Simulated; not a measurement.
# MgI2: stress in a strained cell, part 2 of 2

MgI2 is deformed so: equal xx and yy strain of -1 %. What stress and forces result, by LAPW, PAW and all-electron datasets made for the crystal?

DFT PBEsol; a database cell (COD). «Crystal datasets» are all-electron PAW datasets made for this crystal.

### 5 All-electron PAW on datasets made for the crystal

File input.yaml:

```yaml
crystal:
  lattice:
    - [4.1121631202, 0.0, 0.0]
    - [-2.0560815601, 3.5612377266, 0.0]
    - [0.0, 0.0, 6.862]
  atoms:
    - { symbol: Mg, position: [0.0, 0.0, 0.0] }
    - { symbol: I, position: [0.3333333333, 0.6666666667, 0.75763] }
    - { symbol: I, position: [0.6666666667, 0.3333333333, 0.24237] }
kpoints:
  mp_grid: { grid: [7, 7, 4] }
scf:
  occupations: { method: fermi_dirac, width: 0.03 }
hamiltonian:
  xc: pbesol
  pseudopotentials: { kind: all_electron, datasets: crystal }
output:
  forces: true
  stress: true
  eigenvalues: true
  efg: { contact_densities: true }
```

Command:

```
> dft run input.yaml --threads 1 --pin off --max-ram 4096MiB --backend cpu --events-out ev --progress --plain --runs-dir out
```

The log of the run:

```text
hamiltonian.pseudopotentials.datasets: crystal makes datasets for this crystal and solves the spheres of its atoms anew in each pass: cutoff 260.0 eV, the density's 1040.0 eV; for an error of 0.50 meV an atom under PBE, 1.5 meV for the cell; an energy difference from a run of another recipe may be off by several times the error for the cell, under r2SCAN by more, where some 0.1 meV an atom stays at smaller errors; Mg in spheres of 1.376 Å, 10 of its electrons in bands; I in spheres of 1.376 Å, 17 of its electrons in bands
I: output.efg is read without spin–orbit coupling, which moves field gradients at and beside such atoms by some per cent and up to a factor of two; PAW files take it under magnetization.noncollinear and magnetization.spin_orbit
Engine: dft
Pseudopotentials: kind: all_electron
Pseudopotential: Mg, paw, valence charge 10, recommended cutoff 260 eV (normal), Koelling and Harmon's equation, gaussian nucleus
Pseudopotential: I, paw, valence charge 17, recommended cutoff 260 eV (normal), Koelling and Harmon's equation, gaussian nucleus
Functional definition: PBEsol
  exchange = pbesol_x
  correlation = pbesol_c
Crystal: 3 atoms, lattice volume = 100.490 Å³
Basis set: ecut = 260 eV, 967 PW (Γ), exchange–correlation on 48×48×80 points (8 copies of the dense FFT grid, shifted against one another)
Bands: 27, of which v1, the nominal top of the filled ones, is band 22 counted from 1 (21 counted from 0)
Symmetry: 12 space group operations
Space group: P-3m1 (ITA 164), of the structure as read, at distance tolerance 4.6e-5 Å
k-points: 28 of 196
Non-local potential: Mg, projectors of the file, l = 0: 3, l = 1: 3
Non-local potential: I, projectors of the file, l = 0: 1, l = 1: 1, l = 2: 2
PAW form: soft (Blöchl's): semilocal exchange-correlation on the pseudo side does not see the compensation charge
PAW one-centre angular grid: Mg, 110 points (default); XC on its mesh's 2015 points in the sphere
PAW one-centre angular grid: I, 590 points (default); XC on its mesh's 1859 points in the sphere
Initial density: superposition of atomic densities (neutral atoms: chi_scale 0, normalization atom)
Initial wavefunctions: pseudopotential atomic-orbital guess
Functional: x = pbesol(κ = 0.804, μ = 0.12345679012345678), c = pbesol(β = 0.046)
iter 1 solved again at ethr=1.16e-3 eV; its pass at ethr=1.00e-1 eV (dr2=5.09e-1 eV) is discarded
SCF iter   1: F=—  HF=-392565.545322 eV  |F-HF|=—  |Δ(HF+E_count)|=         —  Δρ=1.66e-2  dr2=4.87e-1  ethr=1.16e-3  ⟨swp⟩=5.0  Hψ=4264  notcnv=0
preconditioner: auto → Resta (q_TF=auto, 2.377 Å⁻¹)  ε∞=3.0  [insulator: Δε(μ)=3.856 eV  Ē_g=10.398 eV  σ=0.030 eV  W_gap=1.00  n_scr=22 (ndim 8)  ℏωp=14.8 eV  f_vac=0.070  D(μ)=0.00/eV (n_scr^D=0)  ε∞_Penn≈3.0]
SCF iter   2: F=—  HF=-392565.436575 eV  |F-HF|=—  |Δ(HF+E_count)|=   1.09e-1  Δρ=9.31e-3  dr2=1.25e-1  ethr=1.11e-3  ⟨swp⟩=3.4  Hψ=1699  notcnv=0
iter 3 solved again at ethr=1.69e-5 eV; its pass at ethr=2.84e-4 eV (dr2=7.43e-3 eV) is discarded
SCF iter   3: F=—  HF=-392565.422925 eV  |F-HF|=—  |Δ(HF+E_count)|=   1.37e-2  Δρ=2.55e-3  dr2=7.11e-3  ethr=1.69e-5  ⟨swp⟩=3.3  Hψ=3639  notcnv=0  defer=9
SCF iter   4: F=—  HF=-392565.422731 eV  |F-HF|=—  |Δ(HF+E_count)|=   1.94e-4  Δρ=1.01e-3  dr2=1.07e-3  ethr=1.62e-5  ⟨swp⟩=2.9  Hψ=1540  notcnv=0  defer=6
SCF iter   5: F=—  HF=-392565.422765 eV  |F-HF|=—  |Δ(HF+E_count)|=   3.44e-5  Δρ=1.46e-4  dr2=2.71e-5  ethr=2.42e-6  ⟨swp⟩=3.2  Hψ=1878  notcnv=0  defer=3
SCF iter   6: F=—  HF=-392565.422753 eV  |F-HF|=—  |Δ(HF+E_count)|=   1.27e-5  Δρ=5.59e-5  dr2=5.16e-6  ethr=6.15e-8  ⟨swp⟩=3.6  Hψ=1742  notcnv=0  defer=1
SCF iter   7: F=—  HF=-392565.422756 eV  |F-HF|=—  |Δ(HF+E_count)|=   3.63e-6  Δρ=1.97e-5  dr2=4.20e-7  ethr=1.17e-8  ⟨swp⟩=3.1  Hψ=1635  notcnv=0  defer=1
SCF iter   8: F=—  HF=-392565.422757 eV  |F-HF|=—  |Δ(HF+E_count)|=   5.33e-7  Δρ=8.18e-6  dr2=8.39e-8  ethr=9.53e-10  ⟨swp⟩=3.0  Hψ=1606  notcnv=0  defer=1
SCF iter   9: F=-392565.422757 eV  HF=-392565.422757 eV  |F-HF|=1.51e-8  |Δ(HF+E_count)|=   1.50e-7  Δρ=4.19e-6  dr2=2.22e-8  ethr=1.91e-10  ⟨swp⟩=3.2  Hψ=1694  notcnv=0
SCF 1 converged in 9 iterations: F = -392565.422757 eV  dr2 = 2.22e-8
  Residual-converged pass: ⟨swp⟩=3.9  Hψ=1829  notcnv=0  max |occ|·‖R‖ = 6.4e-6 eV (tolerance 6.5e-6 eV)  dr2=2.20e-8  dr2_onsite=2.18e-8  max |Δocc| = 0.0e0
SCF converged after 9 iterations
Free energy (F): -392565.422757 eV
Harris-Foulkes:  -392565.422757 eV  (|F-HF|=1.51e-8)
Internal energy: -392565.422757 eV  (E = F + TS)
E sigma→0 (E₀):  -392565.422757 eV
Past the cutoff: the bands carry plane waves up to 1.75 times it, of which those up to 1.5 times it add -0.000116 eV an atom, each by itself; the spheres take 0.000203 eV an atom off the energy for waves past 1.75 times it
By the cutoff:   a pressure is off by up to 0.005 GPa (1.2 times the spheres' own share and the shells' term, over an atom's volume, and 0.004 GPa: a bound that held against runs at twice the plane waves)
Past the cutoffs: a stress includes 0.0005 GPa for waves and charges beyond them, in addition to the slope of what the spheres take
In the spheres:  the bands' charges fall short by 3.2e-7 e at most (sound up to 1e-3)
Fermi energy:    8.024144 eV
--- Per-component energies (eV) ---
  The terms above E_closure are by the made datasets' own strengths, without shells solved beside the bands.
--- Forces (eV/Å), atoms counted from 1 ---
  atom   1  Mg     0.00000000     0.00000000     0.00000000
  atom   2  I      0.00000000    -0.00000000    -0.03684511
  atom   3  I      0.00000000     0.00000000     0.03684511
  max |Σ_I F_I| component: 0.00e0 eV/Å
--- Stress (GPa, compression-positive) ---
        0.420025       0.000000       0.000000
       -0.000000       0.420025       0.000000
        0.000000       0.000000       0.488733
  P = ⅓ Tr σ = 0.4429 GPa (4.429 kbar)
--- PAW observables at the nuclei: V_zz in 10²¹ V/m², potentials from the cell's mean, atoms counted from 1 ---
  atom   1  Mg V_zz =    -0.015137   η = 0.0000   by run symmetry: allowed
            electrostatic potential = -1098.893030 V   contact ρ = 7766.791592 e/Å³
  atom   2  I  V_zz =    -4.121893   η = 0.0000   by run symmetry: allowed
            electrostatic potential = -8884.762623 V   contact ρ = 1601472.397100 e/Å³
  atom   3  I  V_zz =    -4.121893   η = 0.0000   by run symmetry: allowed
            electrostatic potential = -8884.762623 V   contact ρ = 1601472.397100 e/Å³
--- Band table (eV; the first three rows and the last of 28) ---
  k-point 0: bands = ["-68.5239", "-37.3556", "-37.3556", "-37.3553", "-37.3553", "-37.3464", "-37.3464", "-37.3459", "-37.3459", "-37.3415", "-37.3412", "-35.4691", "-35.4691", "-35.4682", "-5.9258", "-5.1869", "2.6032", "5.8466", "5.8466", "6.2404", "6.2404", "6.2587", "9.9839", "10.9857"]
  k-point 1: bands = ["-68.5239", "-37.3557", "-37.3557", "-37.3553", "-37.3553", "-37.3464", "-37.3464", "-37.3459", "-37.3459", "-37.3414", "-37.3412", "-35.4691", "-35.4691", "-35.4682", "-5.8608", "-5.2768", "2.9352", "5.5621", "5.8878", "5.8878", "6.1971", "6.1971", "10.5248", "11.0414"]
  k-point 2: bands = ["-68.5239", "-37.3557", "-37.3557", "-37.3553", "-37.3553", "-37.3463", "-37.3463", "-37.3460", "-37.3460", "-37.3413", "-37.3413", "-35.4691", "-35.4691", "-35.4682", "-5.7682", "-5.3938", "3.4763", "4.7432", "5.9463", "5.9463", "6.1365", "6.1365", "10.9891", "11.0782"]
  k-point 27: bands = ["-68.5239", "-37.3552", "-37.3550", "-37.3548", "-37.3547", "-37.3465", "-37.3465", "-37.3464", "-37.3461", "-37.3407", "-37.3407", "-35.4703", "-35.4699", "-35.4676", "-5.0375", "-4.9706", "2.8890", "3.3185", "3.6824", "4.1974", "5.6071", "5.7163", "11.0221", "11.8222"]
```

Run time: 11 s. Hardware: 1 thread of Arm Neoverse V1, shared host; peak memory 0.55 GiB.

This run gives: pressure 0.44 GPa; gap on the k mesh 3.54 eV; largest force 0.037 eV/Å; Vzz Mg1 -0.02 (η = 0.00), I2 -4.12 (η = 0.00) (10²¹ V/m²).

### 6 Stress and forces compared

Stress (GPa, compression positive):

| method | xx | yy | zz | yz | xz | xy |
| --- | --- | --- | --- | --- | --- | --- |
| LAPW | 0.42 | 0.42 | 0.49 | 0.00 | 0.00 | 0.00 |
| PAW | 0.43 | 0.43 | 0.49 | 0.00 | 0.00 | 0.00 |
| crystal datasets | 0.42 | 0.42 | 0.49 | 0.00 | 0.00 | 0.00 |

Forces (eV/Å):

| atom | LAPW x | LAPW y | LAPW z | PAW x | PAW y | PAW z | crystal datasets x | crystal datasets y | crystal datasets z |
| --- | --- | --- | --- | --- | --- | --- | --- | --- | --- |
| Mg1 | 0.000 | 0.000 | 0.000 | 0.000 | 0.000 | 0.000 | 0.000 | 0.000 | 0.000 |
| I2 | 0.000 | 0.000 | -0.037 | 0.000 | 0.000 | -0.038 | 0.000 | 0.000 | -0.037 |
| I3 | 0.000 | 0.000 | 0.037 | 0.000 | 0.000 | 0.038 | 0.000 | 0.000 | 0.037 |

```
          method  pressure (GPa)  gap on the k mesh (eV)  largest force (eV/Å)  Vzz Mg1 (10²¹ V/m²)  Vzz I2 (10²¹ V/m²)  SCF cycles, by the record's count
            LAPW            0.45                    3.54                 0.037                    –                   –                                  8
             PAW            0.45                    3.54                 0.038                -0.02               -4.10                                  7
crystal datasets            0.44                    3.54                 0.037                -0.02               -4.12                                  9
```

### 7 Outcome

This closing draws on all 2 parts.

| quantity | value |
| --- | --- |
| pressure | LAPW 0.45, PAW 0.45, crystal datasets 0.44 GPa |
| largest shear or deviatoric stress (LAPW) | 0.05 GPa |

The largest part of the stress beyond the pressure is 0.05 GPa in size, in the zz component; the atoms are carried along and not relaxed. No run of the undeformed cell stands beside it, so pressure and stress hold what the given cell had before the change, as far as its symmetry allows. PAW: stress within 0.01 GPa of LAPW, forces within 2 meV/Å. Crystal datasets: stress within 0.01 GPa of LAPW, forces within 1 meV/Å. Spin-orbit coupling is left out, though the cell holds I; in elements this heavy it can shift bands and gaps by tenths of an eV.

The gaps are Kohn-Sham values of a semilocal functional, not quasiparticle or optical gaps. Such gaps usually fall short of the measured ones; spin-orbit coupling, left out here, narrows gaps with I, so the two errors partly cancel.
